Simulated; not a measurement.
**BaPbO3 (Imma): relaxation of cell and ions, by script**

Wanted for BaPbO3 (Imma): a relaxation of cell and ions.

Program: an electronic-structure code through its Python package. Level of theory: DFT LDA, plane waves, PAW. These are calculated values, not measurements.

## Step 1: The structure

The structure is orthorhombic, space group Imma (No. 74). The conventional cell has a = 6.007 Å, b = 8.476 Å, c = 6.063 Å, α = 90.00°, β = 90.00°, γ = 90.00°. Around Ba (site symmetry mm2) lie 7 O at 2.72 to 3.02 Å. Around Pb (site symmetry 2/m) lie 6 O at 2.14 to 2.15 Å. O (site symmetry 2) has 2 Pb at 2.15 Å and 2 Ba at 2.82 Å as nearest neighbours. O (site symmetry mm2) has 2 Pb at 2.14 Å and 3 Ba at 2.72 to 3.02 Å as nearest neighbours.

No structure file is read: the coordinates are typed or built in the script.

## Step 2: Script

vcrelax_bapbo3.py reads:

```python
"""Relax cell and ions of BaPbO3."""

from pathlib import Path
import logging
import sys
import warnings

import dft as az
from ase import Atoms
from ase.data import atomic_numbers
from ase.io import write
import matplotlib.pyplot as plt
import numpy as np
import spglib

logging.basicConfig(stream=sys.stdout, format="%(name)s: %(message)s")
log = logging.getLogger("calc")
log.setLevel(logging.INFO)

def edges_and_angles(cell):
    cell = np.asarray(cell)
    a, b, c = np.linalg.norm(cell, axis=1)
    cosines = cell[1] @ cell[2] / (b * c), cell[0] @ cell[2] / (a * c), cell[0] @ cell[1] / (a * b)
    return (a, b, c, *np.degrees(np.arccos(cosines)))

warnings.simplefilter("ignore", az.DeckWarning)

lattice = az.Lattice.of(
    (-3.0035, 4.238, 3.0315),
    (3.0035, -4.238, 3.0315),
    (3.0035, 4.238, -3.0315),
)
sites = [
    ("Ba", (0.2467, 0.9967, 0.25)),
    ("Ba", (0.7533, 0.0033, 0.75)),
    ("Pb", (0.5, 0.5, 0.0)),
    ("Pb", (0.0, 0.5, 0.5)),
    ("O", (0.2187, 0.5, 0.2187)),
    ("O", (0.7813, 0.0, 0.2813)),
    ("O", (0.7813, 0.5, 0.7813)),
    ("O", (0.2187, 0.0, 0.7187)),
    ("O", (0.6953, 0.4453, 0.25)),
    ("O", (0.3047, 0.5547, 0.75)),
]
crystal = az.Crystal(lattice=lattice)
for symbol, position in sites:
    crystal = crystal.atom(symbol, position)

# a pressure is positive in compression
setup = (
    crystal.calculation()
    .functional("lda")
    .basis(470)
    .kpoints(4)
    .occupations("fixed")
    .relax(force_tolerance=0.01, max_steps=60, pressure=20 * az.kbar)
    .band_table()
    .density()
    .potential()
    .electron_localization_function()
    .output_files(volumetric_format="npy")
)
steps = []


def follow(event):
    if event["event"] != "relax_step":
        return
    row = event["data"]
    steps.append(row)
    log.info(f"step {row['step']:3d}  E = {row['lagrangian_ev']:.5f} eV  largest force component = {row['allowed_force_max_ev_ang']:.4f} eV/A  P = {row['pressure_gpa']:.3f} GPa")


result = setup.session().plan(threads=1).execute(on_event=follow)
data = result.report

first, last = steps[0], steps[-1]
symbols = [site.symbol for site in result.lattice.sites]
log.info(f"energy gained {first['lagrangian_ev'] - last['lagrangian_ev']:.4f} eV in {len(steps) - 1} steps")
for label, vectors in (("before", first["cell_ang"]), ("after", result.lattice.cell_ang)):
    print(label, "a b c (A) {:.4f} {:.4f} {:.4f}  angles {:.2f} {:.2f} {:.2f}".format(*edges_and_angles(vectors)), f" V = {abs(np.linalg.det(vectors)):.3f} A^3")
print("final stress xx yy zz (GPa, compression positive):", np.round(np.diag(data["stress_gpa"]), 3) + 0.0)

fig, (top, bottom) = plt.subplots(2, 1, sharex=True, figsize=(4.5, 4))
top.plot([s["lagrangian_ev"] - last["lagrangian_ev"] for s in steps], "o-")
top.set_ylabel("E - E(final) (eV)")
bottom.semilogy([max(s["allowed_force_max_ev_ang"], 1e-6) for s in steps], "s-")
bottom.set(xlabel="step", ylabel="largest force (eV/A)")
fig.tight_layout()
fig.savefig("relax.png", dpi=100)

fractions = [site.position_frac for site in result.lattice.sites]
numbers = [atomic_numbers[s] for s in symbols]
for tolerance in (1e-3, 1e-2, 1e-1):
    print(f"space group at {tolerance} A:", spglib.get_spacegroup((result.lattice.cell_ang, fractions, numbers), symprec=tolerance))

change = np.array(last["positions_ang"]) @ np.linalg.inv(last["cell_ang"]) - np.array(first["positions_ang"]) @ np.linalg.inv(first["cell_ang"])
moved = np.linalg.norm(change @ np.array(last["cell_ang"]), axis=1)
print("displacement within the cell, strain taken out (A):", " ".join(f"{s}:{d:.3f}" for s, d in zip(symbols, moved)))

relaxed = Atoms(symbols, positions=[site.position_ang for site in result.lattice.sites], cell=result.lattice.cell_ang, pbc=True)
write("relaxed.cif", relaxed, format="cif")

log.info("%-22s %14.5f eV" % ("F = E - TS", data["free_energy_ev"]))
log.info("%-22s %14.5f eV" % ("E", data["internal_energy_ev"]))
log.info("%-22s %14.5f eV" % ("Harris-Foulkes", data["harris_foulkes_ev"]))
log.info("%-22s %14.5f eV" % ("Fermi level", data["fermi_energy_ev"]))

fermi = data["fermi_energy_ev"]
log.info("levels less the Fermi level (eV) at the first k-points (first spin channel where there are two)")
for k, levels in list(zip(data["kpoints_frac"], data["eigenvalues_ev"]))[:4]:
    log.info("k = ({:.3f}, {:.3f}, {:.3f})".format(*k))
    print("   ", " ".join(f"{e - fermi:.3f}" for e in levels))

folder = Path(result.write_results("fields"))
log.info("densities in e/A^3, potentials in eV, ELF without unit")
for name in sorted(p.name for p in folder.glob("*.npy")):
    field = np.load(folder / name)
    log.info(f"{name:16s} {str(field.shape):16s} min {field.min():10.4f}  mean {field.mean():10.4f}  max {field.max():10.4f}")
```

## Step 3: Launch

The run is started by

```console
> python vcrelax_bapbo3.py
```

Standard output, shortened:

```text
calc: step   1  E = -38098.18947 eV  largest force component = 0.2234 eV/A  P = -2.007 GPa
calc: step   2  E = -38098.14652 eV  largest force component = 0.3250 eV/A  P = 5.980 GPa
calc: step   3  E = -38098.22331 eV  largest force component = 0.2714 eV/A  P = 2.712 GPa
calc: step   4  E = -38098.25381 eV  largest force component = 0.0186 eV/A  P = 1.876 GPa
calc: step   5  E = -38098.25245 eV  largest force component = 0.0015 eV/A  P = 2.000 GPa
calc: step   6  E = -38098.25027 eV  largest force component = 0.0014 eV/A  P = 1.963 GPa
calc: step   7  E = -38098.24976 eV  largest force component = 0.0007 eV/A  P = 1.999 GPa
calc: step   8  E = -38098.24974 eV  largest force component = 0.0007 eV/A  P = 1.999 GPa
calc: energy gained 0.0603 eV in 7 steps
before a b c (A) 6.0143 6.0143 6.0143  angles 120.08 90.40 119.46  V = 154.350 A^3
after a b c (A) 5.9483 5.9483 5.9483  angles 120.29 90.53 119.11  V = 149.470 A^3
final stress xx yy zz (GPa, compression positive): [2.006 1.987 2.005]
space group at 0.001 A: Imma (74)
space group at 0.01 A: Imma (74)
space group at 0.1 A: Imma (74)
displacement within the cell, strain taken out (A): Ba:0.016 Ba:0.016 Pb:0.000 Pb:0.000 O:0.090 O:0.090 O:0.090 O:0.090 O:0.114 O:0.114
calc: F = E - TS               -38098.24974 eV
calc: E                        -38098.24974 eV
calc: Harris-Foulkes           -38098.24974 eV
calc: Fermi level                   9.39631 eV
calc: levels less the Fermi level (eV) at the first k-points (first spin channel where there are two)
calc: k = (0.000, 0.000, 0.000)
[...]
calc: k = (0.000, 0.000, 0.250)
[...]
calc: k = (0.000, 0.000, -0.500)
[...]
calc: k = (0.000, 0.250, 0.000)
[...]
calc: densities in e/A^3, potentials in eV, ELF without unit
calc: elf.npy          (45, 45, 45)     min     0.0000  mean     0.3228  max     0.9005
calc: rho.npy          (45, 45, 45)     min     0.0288  mean     0.5620  max    10.5757
calc: v_es.npy         (45, 45, 45)     min   -50.5621  mean     5.4300  max    15.3087
calc: v_tot.npy        (45, 45, 45)     min   -76.2543  mean    -5.9099  max     8.7549
```

Wall time 2 min (1 thread of Arm Neoverse V1, shared host); peak memory 0.64 GiB.

It wrote relaxed.cif:

```cif
data_image0
_chemical_formula_structural       Ba2Pb2O6
_chemical_formula_sum              "Ba2 Pb2 O6"
_cell_length_a       5.948270785644129
_cell_length_b       5.948270785644129
_cell_length_c       5.948270785644129
_cell_angle_alpha    120.28551367902116
_cell_angle_beta     90.52564423844994
_cell_angle_gamma    119.11188339214485

_space_group_name_H-M_alt    "P 1"
_space_group_IT_number       1

loop_
  _space_group_symop_operation_xyz
  'x, y, z'

loop_
  _atom_site_type_symbol
  _atom_site_label
  _atom_site_symmetry_multiplicity
  _atom_site_fract_x
  _atom_site_fract_y
  _atom_site_fract_z
  _atom_site_occupancy
  Ba  Ba1       1.0  0.2440585863103975  0.9940585863103975  0.2500000000000001  1.0000
  Ba  Ba2       1.0  0.7559414136896027  0.005941413689602518  0.75  1.0000
  Pb  Pb1       1.0  0.5  0.5  0.0  1.0000
  Pb  Pb2       1.0  0.0  0.5  0.5  1.0000
  O   O1        1.0  0.20799188559760456  0.5  0.20799188559760456  1.0000
  O   O2        1.0  0.7920081144023954  0.0  0.29200811440239544  1.0000
  O   O3        1.0  0.7920081144023954  0.5000000000000002  0.7920081144023954  1.0000
  O   O4        1.0  0.20799188559760473  1.4734360165328168e-16  0.7079918855976046  1.0000
  O   O5        1.0  0.6763356174649877  0.42633561746498766  0.25000000000000006  1.0000
  O   O6        1.0  0.32366438253501256  0.5736643825350124  0.75  1.0000
```

## Step 4: The run's own record

The report of the run holds:

```tsv
item	value
SCF cycles in all	51
k-points solved	18
plane waves	3487
bands	52
valence electrons	84
free energy (eV)	-38098.24974
Fermi level (eV)	9.396
lowest empty less highest filled level on the mesh, by band count (eV)	0.310
pressure (GPa; positive when compressed)	2.00
```

## Step 5: The relaxation, step by step

The steps of the relaxation:

```
step  E - E(step 1) (eV/cell)  largest force component (eV/Å)  pressure (GPa)  volume (Å³)
   1                   0.0000                          0.2234           -2.01       154.35
   2                   0.0429                          0.3250            5.98       145.63
   3                  -0.0338                          0.2714            2.71       148.70
   4                  -0.0643                          0.0186            1.88       149.66
   5                  -0.0630                          0.0015            2.00       149.51
   6                  -0.0608                          0.0014            1.96       149.51
   7                  -0.0603                          0.0007            2.00       149.47
   8                  -0.0603                          0.0007            2.00       149.47
```

Step 1 is the start. Steps 6, 8 each repeat the geometry before them on a plane-wave basis chosen anew, so the energy can jump there without any move.

Lengths and angles in the start's conventional setting:

«Before» is this run's own start.

|  | before | after | change |
| --- | --- | --- | --- |
| a (Å) | 6.007 | 5.923 | -1.4 % |
| b (Å) | 8.476 | 8.373 | -1.2 % |
| c (Å) | 6.063 | 6.028 | -0.6 % |
| volume (Å³/atom) | 15.43 | 14.95 | -3.2 % |
| shortest distance (Å) | 2.145 | 2.140 | -0.2 % |
| space group (0.01 Å) | Imma | Imma | same |

Forces and stress were held to the start's 8 operations: a distortion of lower symmetry was not tested.

Under a set pressure the enthalpy E + pV is minimised, so E itself may rise.

## Step 6: Density on the grid

Axes a, b and c in the maps are those of this run's conventional cell (a, b, c = 5.923, 8.373, 6.028 Å).

Density in the bc plane at x = 0.000 (fractional), which holds Ba and Pb and O.

Ten even steps from '0' (0.03 e/Å³) to '9' (10.76 e/Å³):
```
000011011000000011111000
000000100000000000000000
000000000000000000000000
000000000000000000000000
100000000000100002320000
531000000013531014641013
962002320026962002320026
531014641013531000000013
100002320000100000000000
000000000000000000000000
000000000000000000000000
000000000000000000100000
000011111000000011011000
000010001000000010001000
```
Columns run along b and rows up along c, over one cell in 24 and 14 even steps from the bottom left corner. Atoms in the plane (fractional): Ba at (0.25, 0.99), Ba at (0.75, 0.01), Pb at (0.00, 0.50), Pb at (0.50, 0.50), O at (0.25, 0.43), O at (0.75, 0.57).

ELF in the same plane.

Values, 8 rows by 12 columns:
```
0.03 0.07 0.82 0.84 0.82 0.07 0.03 0.10 0.82 0.82 0.82 0.10
0.09 0.06 0.05 0.24 0.05 0.06 0.09 0.05 0.13 0.30 0.13 0.05
0.29 0.28 0.12 0.34 0.12 0.28 0.29 0.26 0.69 0.67 0.69 0.26
0.00 0.24 0.58 0.78 0.59 0.24 0.00 0.24 0.59 0.78 0.58 0.24
0.29 0.26 0.69 0.67 0.69 0.26 0.29 0.28 0.12 0.34 0.12 0.28
0.09 0.05 0.13 0.30 0.13 0.05 0.09 0.06 0.05 0.24 0.05 0.06
0.03 0.10 0.82 0.82 0.82 0.10 0.03 0.07 0.82 0.84 0.82 0.07
0.01 0.38 0.83 0.02 0.83 0.38 0.01 0.38 0.83 0.02 0.83 0.38
```
Columns run along b and rows up along c, over one cell in 12 and 8 even steps from the bottom left corner. Atoms in the plane (fractional): Ba at (0.25, 0.99), Ba at (0.75, 0.01), Pb at (0.00, 0.50), Pb at (0.50, 0.50), O at (0.25, 0.43), O at (0.75, 0.57).

Both are smooth fields of the valence electrons: close to the nuclei they are not physical.

The highest ELF values outside the cores: 0.86 in the shell around O, 0.6 Å from O; 0.85 beside O, off the lines to its neighbours, 0.6 Å from O.

## Step 7: The command-line twin

Run from a file, the same calculation prints its log.

input.yaml reads:

```yaml
crystal:
  lattice:
    - [-3.0035, 4.238, 3.0315]
    - [3.0035, -4.238, 3.0315]
    - [3.0035, 4.238, -3.0315]
  atoms:
    - { symbol: Ba, position: [0.2467, 0.9967, 0.25] }
    - { symbol: Ba, position: [0.7533, 0.0033, 0.75] }
    - { symbol: Pb, position: [0.5, 0.5, 0.0] }
    - { symbol: Pb, position: [0.0, 0.5, 0.5] }
    - { symbol: O, position: [0.2187, 0.5, 0.2187] }
    - { symbol: O, position: [0.7813, 0.0, 0.2813] }
    - { symbol: O, position: [0.7813, 0.5, 0.7813] }
    - { symbol: O, position: [0.2187, 0.0, 0.7187] }
    - { symbol: O, position: [0.6953, 0.4453, 0.25] }
    - { symbol: O, position: [0.3047, 0.5547, 0.75] }
basis:
  ecutwfc: 470.0
kpoints:
  mp_grid: { grid: [4, 4, 4] }
hamiltonian:
  xc: lda
scf:
  occupations: { method: fixed }
relax:
  f_tol: 0.01
  max_steps: 60
  cell: { p_target: 2.0 }
output:
  write_density: true
  write_potential: true
  volumetric_format: npy
  elf: true
  eigenvalues: true
```

The run is started by

```console
> dft run input.yaml --threads 1 --pin off --max-ram 3072MiB --backend cpu --events-out ev --progress --plain --runs-dir out
```

Standard output, shortened:

```text
Warning: RAYON_NUM_THREADS=1 ignored (pool sized by the plan → 1); use --threads N
[...]
Pseudopotentials: kind: paw
Pseudopotential: Ba, paw, valence charge 10, recommended cutoff 420 eV (normal), Ba.paw
Pseudopotential: Pb, paw, valence charge 14, recommended cutoff 420 eV (normal), Pb.paw
Pseudopotential: O, paw, valence charge 6, recommended cutoff 420 eV (normal), O.paw
Functional definition: SPW92
[...]
Crystal: 10 atoms, lattice volume = 154.350 Å³
Basis set: ecut = 470 eV, 3591 PW (Γ)
Bands: 52, of which v1, the nominal top of the filled ones, is band 42 counted from 1 (41 counted from 0)
Symmetry: 8 space group operations
Space group: Imma (ITA 74), of the structure as read, at distance tolerance 5.4e-5 Å
k-points: 18 of 64
[...]
SCF iter   1: F=—  HF=-38098.298805 eV  |F-HF|=—  |Δ(HF+E_count)|=         —  Δρ=1.72e-2  dr2=4.20e-1  ethr=1.77e-3  ⟨swp⟩=5.3  Hψ=3957  notcnv=0  defer=135
[...]
  cell:  # Å, volume = 149.4701 Å³
    - [-2.9612911809081623, 4.186724748041288, 3.0139701002766395]
    - [2.9612911809081623, -4.186724748041288, 3.0139701002766395]
    - [2.9612911809081623, 4.186724748041288, -3.0139701002766395]
  atoms:
    - { symbol: Ba, position: [0.24405858631039756, 0.9940585863103975, 0.25000000000000006] }
    - { symbol: Ba, position: [0.7559414136896025, 0.005941413689602679, 0.75] }
    - { symbol: Pb, position: [0.5, 0.5, 3.274607788535737e-19] }
    - { symbol: Pb, position: [9.767357917620717e-20, 0.49999999999999994, 0.49999999999999994] }
    - { symbol: O, position: [0.2079918855976046, 0.5, 0.20799188559760456] }
    - { symbol: O, position: [0.7920081144023953, 2.7755575615628914e-17, 0.2920081144023953] }
    - { symbol: O, position: [0.7920081144023952, 0.5, 0.7920081144023952] }
    - { symbol: O, position: [0.20799188559760445, 0.0, 0.7079918855976044] }
    - { symbol: O, position: [0.6763356174649877, 0.42633561746498766, 0.25] }
    - { symbol: O, position: [0.32366438253501245, 0.5736643825350124, 0.75] }
```

Wall time 2 min (1 thread of Arm Neoverse V1, shared host); peak memory 0.48 GiB.

Script and command line differ by 0.000 meV in the energy.

## Step 8: Results

| quantity | value |
| --- | --- |
| free energy | -38098.2497 eV (-3809.8250 eV/atom) |
| moves of the relaxation | 5 |
| last largest force component | 0.0007 eV/Å |
| relaxed conventional cell | a = 5.923 Å, b = 8.373 Å, c = 6.028 Å, α = 90.00°, β = 90.00°, γ = 90.00° |
| space group at the end | Imma |
| highest ELF outside the cores | 0.86, in the shell around O |

In words: Over 5 moves the cell shrank by 3.2 % in volume under the 2 GPa asked, and the space group stayed Imma. Reading the output:
- A total without «per atom» is that of the cell as typed.
- Part of the cell is held or a pressure is applied, so the end point needn't be the zero-pressure lattice.
- At a fixed pressure a relaxation lowers the enthalpy F + PV, while F alone can rise.
- With fixed filling the reported Fermi level is the top filled level among the k-points of the SCF.
- Only differences from the Fermi energy are physical; the zero of the scale is a convention.
- Energies along a relaxation are free energies. Rows at an unchanged volume are solved on a plane-wave basis chosen afresh for that cell, so the energy jumps there and such rows are no steps of the walk.
- Edges and angles are those of the cell as typed, here a primitive one, not of the conventional cell.
- The fields are valence quantities on the plane-wave grid; their values near the nuclei depend on the potentials. Spin-orbit coupling is left out, though heavy elements are present.
